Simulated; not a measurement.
# LaF5: a trial structure relaxed, part 3 of 3

Aim: relax a trial structure of LaF5 and see where it ends.

DFT PBE, scalar-relativistic, plane waves, PAW. The steps go on from the part before.

## Step 4: Final relaxation

The end of the coarse run is made exact in the group found at a tolerance of 0.06 Å and reduced to its primitive cell.

input.yaml

```yaml
crystal:
  lattice:
    - [4.2511708621, 0.0, 0.0]
    - [-2.125585431, 3.6816219624, 0.0]
    - [0.0, 0.0, 5.0740678063]
  atoms:
    - { symbol: La, position: [0.0, 0.0, 0.0] }
    - { symbol: F, position: [0.3333333333, 0.6666666667, 0.0] }
    - { symbol: F, position: [0.6666666667, 0.3333333333, 0.0] }
    - { symbol: F, position: [0.5, 0.0, 0.5] }
    - { symbol: F, position: [0.5, 0.5, 0.5] }
    - { symbol: F, position: [0.0, 0.5, 0.5] }
basis:
  ecutwfc: 420
kpoints:
  mp_grid: { grid: [12, 12, 8] }
hamiltonian:
  xc: pbe
scf:
  occupations: { method: gaussian, width: 0.1 }
output:
  forces: true
  stress: true
  eigenvalues: true
  write_density: true
  write_potential: true
  elf: true
  volumetric_format: npy
relax:
  adjacent_minimum: "off"
  f_tol: 0.01
  max_steps: 80
  cell: { stress_tol: 0.05 }
```

Command:

```console
$ dft run input.yaml --threads 1 --pin off --max-ram 2560MiB --backend cpu --events-out ev --progress --plain --runs-dir out
```

Log:

```text
Warning: RAYON_NUM_THREADS=1 ignored (pool sized by the plan → 1); use --threads N
Engine: dft, x86_64-unknown-linux-gnu
Pseudopotentials: kind: paw
Pseudopotential: La, paw, valence charge 11, recommended cutoff 420 eV (normal), La.paw
Pseudopotential: F, paw, valence charge 7, recommended cutoff 420 eV (normal), F.paw
Functional definition: PBE
  parameter kappa = 0.804
  parameter beta = 0.06672455060314922
  exchange = pbe_x(kappa = kappa, mu = beta*pi^2/3)
  correlation = pbe_c(beta = beta)
Crystal: 6 atoms, lattice volume = 79.415 Å³
Basis set: ecut = 420 eV, 1535 PW (Γ), exchange–correlation on 60×60×72 points (8 copies of the dense FFT grid, shifted against one another)
Bands: 29, of which v1, the nominal top of the filled ones, is band 23 counted from 1 (22 counted from 0)
Symmetry: 24 space group operations
Space group: P6/mmm (ITA 191), of the structure as read, at distance tolerance 4.3e-5 Å
k-points: 95 of 1152
Non-local potential: La, projectors of the file, l = 0: 3, l = 1: 2, l = 2: 2, l = 3: 3
Non-local potential: F, projectors of the file, l = 0: 2, l = 1: 2, l = 2: 1
PAW form: soft (Blöchl's): semilocal exchange-correlation on the pseudo side does not see the compensation charge
PAW one-centre angular grid: La, 590 points (default); XC on 64 Gauss nodes
PAW one-centre angular grid: F, 110 points (default); XC on 64 Gauss nodes
Initial density: superposition of atomic densities (neutral atoms: chi_scale 0, normalization atom), corrected by the library's trained network
Initial wavefunctions: pseudopotential atomic-orbital guess
Functional: x = pbe(κ = 0.804, μ = 0.2195149727645171), c = pbe(β = 0.06672455060314922)
SCF iter   1: F=—  HF=-10292.065640 eV  |F-HF|=—  |Δ(HF+E_count)|=         —  Δρ=3.15e-3  dr2=1.22e-2  ethr=1.77e-3  ⟨swp⟩=4.1  Hψ=11066  notcnv=0
preconditioner: auto → LDOS  [metal: Δε(μ)=0.070 eV  Ē_g=11.705 eV  σ=0.100 eV  W_gap=0.37  n_scr=22 (ndim 8)  ℏωp=27.6 eV  f_vac=0.038  D(μ)=2.08/eV (n_scr^D=20)  β→1.0]
SCF iter   2: F=—  HF=-10292.068465 eV  |F-HF|=—  |Δ(HF+E_count)|=   2.83e-3  Δρ=5.63e-3  dr2=1.73e-2  ethr=2.65e-5  ⟨swp⟩=2.0  Hψ=5760  notcnv=0
SCF iter   3: F=—  HF=-10292.064914 eV  |F-HF|=—  |Δ(HF+E_count)|=   3.55e-3  Δρ=3.10e-3  dr2=5.11e-3  ethr=2.65e-5  ⟨swp⟩=2.0  Hψ=5232  notcnv=0
SCF iter   4: F=—  HF=-10292.063520 eV  |F-HF|=—  |Δ(HF+E_count)|=   1.39e-3  Δρ=3.53e-4  dr2=5.06e-5  ethr=1.11e-5  ⟨swp⟩=2.0  Hψ=4949  notcnv=0
SCF iter   5: F=—  HF=-10292.063264 eV  |F-HF|=—  |Δ(HF+E_count)|=   2.56e-4  Δρ=5.50e-5  dr2=1.06e-6  ethr=1.10e-7  ⟨swp⟩=2.0  Hψ=4796  notcnv=0
SCF iter   6: F=-10292.063265 eV  HF=-10292.063265 eV  |F-HF|=9.68e-9  |Δ(HF+E_count)|=   7.00e-7  Δρ=7.35e-6  dr2=1.92e-8  ethr=2.17e-10  ⟨swp⟩=6.4  Hψ=18946  notcnv=0
SCF 1 converged in 6 iterations: F = -10292.063265 eV  dr2 = 1.92e-8
relax step   1: F+E_penalty+E_count = -10292.06326511 eV  Δ(F+E_penalty+E_count) = +0.000e0 eV  max|allowed force component| = 3.469e-17 eV/Å  Δτ_max = 0.0000 Å  P = -0.020 GPa  Ω = 79.415 Å³  (6 SCF iters, dr2 threshold 1.00e-7 eV, accepted)
Crystal: 6 atoms, lattice volume = 79.672 Å³
Basis set: ecut = 420 eV, 1559 PW (Γ), exchange–correlation on 60×60×72 points (8 copies of the dense FFT grid, shifted against one another)
Initial density: handed on by an earlier stage of this run
Initial wavefunctions: those handed on with the density
iter 1 solved again at ethr=7.80e-7 eV; its pass at ethr=3.10e-3 eV (dr2=3.59e-4 eV) is discarded
SCF iter   1: F=—  HF=-10292.062278 eV  |F-HF|=—  |Δ(HF+E_count)|=         —  Δρ=6.38e-4  dr2=3.73e-4  ethr=7.80e-7  ⟨swp⟩=2.0  Hψ=15326  notcnv=0
preconditioner: auto → LDOS  [metal: Δε(μ)=0.068 eV  Ē_g=11.746 eV  σ=0.100 eV  W_gap=0.36  n_scr=22 (ndim 8)  ℏωp=27.6 eV  f_vac=0.038  D(μ)=2.10/eV (n_scr^D=20)  β→1.0]
SCF iter   2: F=—  HF=-10292.062204 eV  |F-HF|=—  |Δ(HF+E_count)|=   7.36e-5  Δρ=6.39e-4  dr2=2.04e-4  ethr=7.80e-7  ⟨swp⟩=2.0  Hψ=4820  notcnv=0
SCF iter   3: F=—  HF=-10292.062136 eV  |F-HF|=—  |Δ(HF+E_count)|=   6.79e-5  Δρ=7.12e-5  dr2=2.01e-6  ethr=4.43e-7  ⟨swp⟩=2.0  Hψ=4806  notcnv=0
SCF iter   4: F=—  HF=-10292.061903 eV  |F-HF|=—  |Δ(HF+E_count)|=   2.33e-4  Δρ=5.56e-5  dr2=1.69e-6  ethr=3.36e-10  ⟨swp⟩=10.1  Hψ=25140  notcnv=0
SCF iter   5: F=-10292.061903 eV  HF=-10292.061903 eV  |F-HF|=2.22e-8  |Δ(HF+E_count)|=   4.34e-7  Δρ=7.46e-6  dr2=1.79e-8  ethr=3.36e-10  ⟨swp⟩=6.4  Hψ=18707  notcnv=0
SCF 2 converged in 5 iterations: F = -10292.061903 eV  dr2 = 1.79e-8
relax step   2: F+E_penalty+E_count = -10292.06190303 eV  Δ(F+E_penalty+E_count) = +1.362e-3 eV  max|allowed force component| = 2.776e-17 eV/Å  Δτ_max = 0.0000 Å  P = -0.040 GPa  Ω = 79.672 Å³  energy of the carried Pulay correction = -1.382e-3 eV  (5 SCF iters, dr2 threshold 1.54e-7 eV, accepted)
Crystal: 6 atoms, lattice volume = 79.534 Å³
iter 1 solved again at ethr=2.07e-7 eV; its pass at ethr=3.10e-3 eV (dr2=9.53e-5 eV) is discarded
SCF iter   1: F=—  HF=-10292.063057 eV  |F-HF|=—  |Δ(HF+E_count)|=         —  Δρ=3.19e-4  dr2=9.78e-5  ethr=2.07e-7  ⟨swp⟩=2.0  Hψ=15293  notcnv=0
preconditioner: auto → LDOS  [metal: Δε(μ)=0.071 eV  Ē_g=11.727 eV  σ=0.100 eV  W_gap=0.38  n_scr=22 (ndim 8)  ℏωp=27.6 eV  f_vac=0.037  D(μ)=2.08/eV (n_scr^D=20)  β→1.0]
SCF iter   2: F=—  HF=-10292.062800 eV  |F-HF|=—  |Δ(HF+E_count)|=   2.57e-4  Δρ=3.33e-4  dr2=5.53e-5  ethr=2.07e-7  ⟨swp⟩=2.0  Hψ=4836  notcnv=0
SCF iter   3: F=—  HF=-10292.062781 eV  |F-HF|=—  |Δ(HF+E_count)|=   1.84e-5  Δρ=5.09e-5  dr2=1.18e-6  ethr=1.20e-7  ⟨swp⟩=2.0  Hψ=4810  notcnv=0
SCF iter   4: F=—  HF=-10292.062781 eV  |F-HF|=—  |Δ(HF+E_count)|=   6.49e-8  Δρ=4.63e-5  dr2=1.23e-6  ethr=3.48e-10  ⟨swp⟩=9.9  Hψ=23711  notcnv=0
SCF iter   5: F=-10292.062781 eV  HF=-10292.062781 eV  |F-HF|=1.36e-9  |Δ(HF+E_count)|=   3.22e-7  Δρ=2.92e-6  dr2=3.27e-9  ethr=3.48e-10  ⟨swp⟩=6.3  Hψ=18664  notcnv=0
SCF 3 converged in 5 iterations: F = -10292.062781 eV  dr2 = 3.27e-9
relax step   3: F+E_penalty+E_count = -10292.06278106 eV  Δ(F+E_penalty+E_count) = -8.780e-4 eV  max|allowed force component| = 2.533e-17 eV/Å  Δτ_max = 0.0000 Å  P = -0.012 GPa  Ω = 79.534 Å³  energy of the carried Pulay correction = -6.478e-4 eV  (5 SCF iters, dr2 threshold 1.60e-7 eV, accepted)
Initial wavefunctions: pseudopotential atomic-orbital guess (no wavefunctions were taken with the density)
iter 1 solved again at ethr=4.84e-10 eV; its pass at ethr=3.10e-3 eV (dr2=2.23e-7 eV) is discarded
SCF iter   1: F=—  HF=-10292.063626 eV  |F-HF|=—  |Δ(HF+E_count)|=         —  Δρ=2.73e-5  dr2=1.07e-7  ethr=4.84e-10  ⟨swp⟩=4.1  Hψ=21362  notcnv=0
preconditioner: auto → LDOS  [metal: Δε(μ)=0.071 eV  Ē_g=11.735 eV  σ=0.100 eV  W_gap=0.37  n_scr=22 (ndim 8)  ℏωp=27.6 eV  f_vac=0.037  D(μ)=2.09/eV (n_scr^D=20)  β→1.0]
SCF iter   2: F=—  HF=-10292.063390 eV  |F-HF|=—  |Δ(HF+E_count)|=   2.36e-4  Δρ=2.52e-5  dr2=3.32e-7  ethr=2.32e-10  ⟨swp⟩=2.5  Hψ=5028  notcnv=0
SCF iter   3: F=—  HF=-10292.063390 eV  |F-HF|=—  |Δ(HF+E_count)|=   6.28e-8  Δρ=1.12e-5  dr2=6.75e-8  ethr=2.32e-10  ⟨swp⟩=2.0  Hψ=4732  notcnv=0
SCF iter   4: F=—  HF=-10292.063390 eV  |F-HF|=—  |Δ(HF+E_count)|=   1.40e-8  Δρ=1.71e-6  dr2=8.89e-10  ethr=1.47e-10  ⟨swp⟩=2.0  Hψ=4412  notcnv=0
SCF iter   5: F=-10292.063390 eV  HF=-10292.063390 eV  |F-HF|=6.73e-11  |Δ(HF+E_count)|=  6.60e-10  Δρ=3.92e-7  dr2=3.35e-11  ethr=1.00e-12  ⟨swp⟩=4.9  Hψ=14783  notcnv=0
SCF 4 converged in 5 iterations: F = -10292.063390 eV  dr2 = 3.35e-11
relax step   4: F+E_penalty+E_count = -10292.06338952 eV  Δ(F+E_penalty+E_count) = -6.085e-4 eV  max|allowed force component| = 2.533e-17 eV/Å  Δτ_max = 0.0000 Å  P = +0.004 GPa  Ω = 79.534 Å³  stress off target by 3.38e-2 GPa  SCF on the basis re-selected at this cell (its energy is not comparable with the rows above)  (5 SCF iters)
basis re-selected at this cell: Δ(F+E_penalty+E_count) = -6.085e-4 eV, ΔP = +0.016 GPa vs the last step (what re-selecting the basis moved, of the pressure what is left beyond the Pulay correction that the steps carried, after the strain that the cell walked since its last selection, with what the two solves' SCF thresholds leave and, on support functions, any second-order correction that the steps lacked; it is no measure of the basis error at this ecutwfc). This SCF's stress stands 3.38e-2 GPa from its target on what of the cell is left free (relax.cell.stress_tol is 5.00e-2 GPa) and its largest allowed force component is 2.53e-17 eV/Å (relax.f_tol is 1.00e-2 eV/Å): within both
SCF converged after 5 iterations
Free energy (F): -10292.063390 eV
Harris-Foulkes:  -10292.063390 eV  (|F-HF|=6.73e-11)
Internal energy: -10292.052946 eV  (E = F + TS)
E sigma→0 (E₀):  -10292.058168 eV
Entropy (-TS):   -0.010443 eV (-1.741 meV/atom)
Fermi energy:    4.969330 eV
--- Per-component energies (eV) ---
  E_band       = -196.541861
  E_kinetic    = 1210.516437
  E_local      = -3078.506834  (includes V_loc(G=0)·N_el)
  E_nonlocal   = 463.622741
  E_hartree    = 1125.711617
  E_xc         = -534.400632
  E_vxc        = -653.560842  (∫ρ·V_xc dr)
  E_paw        = -6415.638319  (= ΣΔE_a)
  E_vpaw       = -390.046412  (= ΣTr[D̂ρ^β])
  E_aug_tail   = 0.009865  (compensation charges beyond the density's cutoff)
  E_ewald      = -3063.367820
  E_smearing   = -0.010443  (= −TS)
  E_closure    = -0.000000  (closes the sum)
  Σ components = -10292.063390   (vs F -10292.063390, Δ=0.00e0)
--- Forces (eV/Å), atoms counted from 1 ---
  atom   1  La     0.00000000    -0.00000000     0.00000000
  atom   2  F      0.00000000     0.00000000    -0.00000000
  atom   3  F      0.00000000    -0.00000000     0.00000000
  atom   4  F     -0.00000000     0.00000000     0.00000000
  atom   5  F      0.00000000     0.00000000     0.00000000
  atom   6  F      0.00000000     0.00000000     0.00000000
  max |Σ_I F_I| component: 4.63e-18 eV/Å
--- Stress (GPa, compression-positive) ---
       -0.010467      -0.000000      -0.000000
       -0.000000      -0.010467      -0.000000
       -0.000000      -0.000000       0.033758
  P = ⅓ Tr σ = 0.0043 GPa (0.043 kbar)
--- Band table (eV; the first three rows and the last of 95) ---
  k-point 0: bands = ["-25.7383", "-17.2824", "-16.3818", "-15.7049", "-15.1627", "-15.1627", "-9.3540", "-9.1694", "-9.1694", "-0.4827", "0.3662", "0.3662", "0.9041", "1.3124", "1.3124", "3.2244", "3.4057", "3.4921", "3.4921", "3.7623", "3.7623", "4.9503", "5.4576", "5.4576", "9.0291", "9.0291", "9.1088", "9.1341", "9.1341"]
  k-point 1: bands = ["-25.7380", "-17.2789", "-16.3890", "-15.7048", "-15.1626", "-15.1626", "-9.3487", "-9.1687", "-9.1687", "-0.4928", "0.3533", "0.3533", "0.9677", "1.3036", "1.3036", "3.2416", "3.2816", "3.5138", "3.5138", "3.7623", "3.7623", "4.9502", "5.4567", "5.4567", "9.0234", "9.0234", "9.0959", "9.1293", "9.1293"]
  k-point 2: bands = ["-25.7373", "-17.2704", "-16.4068", "-15.7045", "-15.1623", "-15.1623", "-9.3361", "-9.1671", "-9.1671", "-0.5162", "0.3232", "0.3232", "1.1507", "1.2833", "1.2833", "2.9586", "3.2840", "3.5676", "3.5676", "3.7623", "3.7623", "4.9505", "5.4543", "5.4543", "9.0093", "9.0093", "9.0761", "9.1184", "9.1184"]
  k-point 94: bands = ["-25.6250", "-16.4429", "-16.4429", "-16.3028", "-16.3028", "-15.2133", "-9.2865", "-8.8012", "-8.8012", "0.6183", "1.5703", "1.5703", "1.7483", "2.4113", "2.4113", "2.6158", "2.6158", "2.8460", "2.8460", "3.1807", "3.5416", "3.7765", "3.7765", "4.6792", "8.9658", "9.1158", "9.1158", "9.1220", "9.1220"]
--- Relaxed structure (3 steps of the walk, 3 accepted, 1 SCFs on fresh bases) ---
  F+E_penalty+E_count = -10292.06338952 eV   max|allowed force component| = 2.533e-17 eV/Å   (the final SCF, on the basis selected at the relaxed cell)
  cell:  # Å, volume = 79.5336 Å³
    - [4.24965192543125, -2.8857242065380222e-11, -9.88638365700239e-31]
    - [-2.124825962690634, 3.680306524679344, 1.2595636938951569e-19]
    - [-1.212534600774533e-33, 1.735949984658519e-19, 5.085262391193987]
  atoms:
    - { symbol: La, position: [-1.6217087995119554e-35, -7.265555040387561e-36, -3.622271631530685e-71] }
    - { symbol: F, position: [0.3333333333333333, 0.6666666666666667, 8.726870060504662e-35] }
    - { symbol: F, position: [0.6666666666666669, 0.3333333333333333, -8.125016952883651e-35] }
    - { symbol: F, position: [0.5000000000000001, 9.99432639255788e-28, 0.5000000000000001] }
    - { symbol: F, position: [0.5, 0.5, 0.5000000000000001] }
    - { symbol: F, position: [-2.776736777188685e-17, 0.5000000000000001, 0.5000000000000001] }
```

It took 1.7 min on 1 thread of Intel Xeon at 2.50GHz (Skylake/Cascade Lake), shared host; peak memory 0.51 GiB.

Relaxation path:

| step | E - E(step 1) (eV/cell) | largest force component (eV/Å) | pressure (GPa) | volume (Å³) |
| --- | --- | --- | --- | --- |
| 1 | 0.0000 | 0.0000 | -0.02 | 79.42 |
| 2 | 0.0014 | 0.0000 | -0.04 | 79.67 |
| 3 | 0.0005 | 0.0000 | -0.01 | 79.53 |
| 4 | -0.0001 | 0.0000 | 0.00 | 79.53 |

Step 1 is the start. Step 4 repeats the geometry before it on a plane-wave basis chosen anew for that cell, so its energy need not be comparable with the rows above. The walk judges its steps with a correction for the finite basis (Pulay term) that this column leaves out, so accepted steps can climb here and lower ones be refused.

|  | before | after | change |
| --- | --- | --- | --- |
| a (Å) | 4.251 | 4.250 | 0.0 % |
| b (Å) | 4.251 | 4.250 | 0.0 % |
| c (Å) | 5.074 | 5.085 | +0.2 % |
| volume (Å³/atom) | 13.24 | 13.26 | +0.1 % |
| shortest distance (Å) | 2.126 | 2.125 | 0.0 % |
| space group (0.01 Å) | P6/mmm | P6/mmm | same |

The run keeps the 24 symmetry operations of the start, so it could not have lowered the symmetry.

Density in a lattice plane of the grid's cell (edges 4.25 and 4.25 Å, at 0.000 of the third edge), which holds La and F.

Ten even steps from '0' (0.14 e/Å³) to '9' (12.66 e/Å³):
```
111100000000000000001110
111000000000000000001111
110000000010000000001111
000000012222100000000110
000000135653100000000000
000001479963100000000000
000012699841000000000000
000013576420000000000000
000012332100000000000000
000001110000000001110000
000000000000000123321000
000000000000002467531000
000000000000014899621000
000000000000136997410000
000000000000135653100000
001100000000122221000000
111110000000001000000001
111110000000000000000011
101110000000000000000111
001110000000000000001110
```
Columns run along the first of these edges and rows up along the second, over one cell in 24 and 20 even steps from the bottom left corner. Atoms in the plane (fractional): La at (1.00, 1.00), F at (0.33, 0.67), F at (0.67, 0.33).

ELF in the same plane.

Values, 12 rows by 12 columns:
```
0.27 0.75 0.77 0.22 0.19 0.39 0.39 0.17 0.20 0.77 0.76 0.28
0.80 0.77 0.28 0.38 0.73 0.78 0.76 0.34 0.26 0.78 0.82 0.76
0.61 0.22 0.38 0.78 0.72 0.73 0.81 0.35 0.19 0.61 0.78 0.77
0.07 0.19 0.73 0.72 0.47 0.72 0.76 0.19 0.07 0.19 0.26 0.20
0.04 0.39 0.78 0.73 0.72 0.77 0.38 0.06 0.19 0.35 0.34 0.17
0.04 0.39 0.76 0.81 0.76 0.38 0.04 0.38 0.76 0.81 0.76 0.39
0.04 0.17 0.34 0.35 0.19 0.06 0.38 0.77 0.72 0.73 0.78 0.39
0.07 0.20 0.26 0.19 0.07 0.19 0.76 0.72 0.47 0.72 0.73 0.19
0.61 0.77 0.78 0.61 0.19 0.35 0.81 0.73 0.72 0.78 0.38 0.22
0.80 0.76 0.82 0.78 0.26 0.34 0.76 0.78 0.73 0.38 0.28 0.77
0.27 0.28 0.76 0.77 0.20 0.17 0.39 0.39 0.19 0.22 0.77 0.75
0.03 0.27 0.80 0.61 0.07 0.04 0.04 0.04 0.07 0.61 0.80 0.27
```
Columns run along the first of these edges and rows up along the second, over one cell in 12 and 12 even steps from the bottom left corner. Atoms in the plane (fractional): La at (1.00, 1.00), F at (0.33, 0.67), F at (0.67, 0.33).

Both are smooth fields of the valence electrons: close to the nuclei they are not physical.

The highest ELF values outside the cores: 0.86 beside F, off the lines to its neighbours, 0.5 Å from F; 0.82 in the shell around F, 0.6 Å from F.

## Step 5: The same system, input altered

input.yaml

```yaml
crystal:
  lattice:
    - [4.2496519254, 0.0, 0.0]
    - [-2.1248259627, 3.6803065247, 0.0]
    - [0.0, 0.0, 5.0852623912]
  atoms:
    - { symbol: La, position: [0.0, 0.0, 0.0] }
    - { symbol: F, position: [0.3333333333, 0.6666666667, 0.0] }
    - { symbol: F, position: [0.6666666667, 0.3333333333, 0.0] }
    - { symbol: F, position: [0.5, 0.0, 0.5] }
    - { symbol: F, position: [0.5, 0.5, 0.5] }
    - { symbol: F, position: [0.0, 0.5, 0.5] }
basis:
  ecutwfc: 420
kpoints:
  mp_grid: { grid: [12, 12, 8] }
hamiltonian:
  xc: pbe
scf:
  occupations: { method: gaussian, width: 0.1 }
  max_iter: 60
output:
  forces: true
  eigenvalues: true
  stress: true
total_charge: -4
```

Command:

```console
$ dft run input.yaml --threads 1 --pin off --max-ram 2560MiB --backend cpu --events-out ev --progress --plain --runs-dir out
```

Log (excerpt; [...] marks lines left out):

```text
Warning: RAYON_NUM_THREADS=1 ignored (pool sized by the plan → 1); use --threads N
[...]
Pseudopotentials: kind: paw
Pseudopotential: La, paw, valence charge 11, recommended cutoff 420 eV (normal), La.paw
Pseudopotential: F, paw, valence charge 7, recommended cutoff 420 eV (normal), F.paw
Functional definition: PBE
[...]
Crystal: 6 atoms, lattice volume = 79.534 Å³
[...]
  atom   3  F     -0.00000000    -0.00000000     0.00000000
  atom   4  F      0.00000000     0.00000000     0.00000000
  atom   5  F      0.00000000    -0.00000000     0.00000000
  atom   6  F      0.00000000     0.00000000     0.00000000
[...]
--- Stress (GPa, compression-positive) ---
       20.415902      -0.000000       0.000000
       -0.000000      20.415902       0.000000
        0.000000       0.000000     -30.707978
  P = ⅓ Tr σ = 3.3746 GPa (33.746 kbar)
--- Band table (eV; the first three rows and the last of 95) ---
[...]
```

Wall time 51 s (1 thread of Intel Xeon at 2.50GHz (Skylake/Cascade Lake), shared host); peak memory 0.51 GiB.

## Step 6: Can this result be trusted?

The program finished normally. Convergence says nothing about whether the input makes sense.

The suspect setting: total_charge is -4. The net charge is not the one intended, so the run treats another number of electrons.

To undo it: delete total_charge (the default then holds).

| run | ending | energy change | pressure (GPa) | gap (eV) | force (eV/Å) | cycles | time |
| --- | --- | --- | --- | --- | --- | --- | --- |
| step 4 | converged | - | 0.0 | 0.00 | 0.00 | - | 1.7 min |
| altered | converged | not comparable | 3.4 | 0.00 | 0.00 | 17 | 51 s |

After a change of charge the difference of the totals has no physical meaning; the pressure goes from 0.0 to 3.4 GPa. A charged periodic cell is neutralised by a uniform background, so its energy and pressure also depend on the cell's size.

## Step 7: Summary of results

This closing draws on all 3 parts. Changes of volume or cell count from the first structure of part 1.

```
                                                              quantity                                                                       value
                                symmetry at the end (tolerance 0.05 Å)                                                space group P6/mmm (No. 191)
                                                     conventional cell  a = 4.250 Å, b = 4.250 Å, c = 5.085 Å, α = 90.00°, β = 90.00°, γ = 120.00°
                                                                volume                                                               13.26 Å³/atom
energy over the elements (uncorrected; H, N, O, F and Cl as molecules)                                                               -2.33 eV/atom
                                                       gap on the mesh                                                                none (metal)
```

**Reading.** The space group P6/mmm (No. 191) is kept, and the volume per atom shrinks by 13.5 % from the first guess. A negative formation energy is needed for stability but isn't enough; other structures and compounds were not set against it here. No finished test with a distortion of lower symmetry is shown, so the end may be a saddle point. Spin-orbit coupling is left out for La.
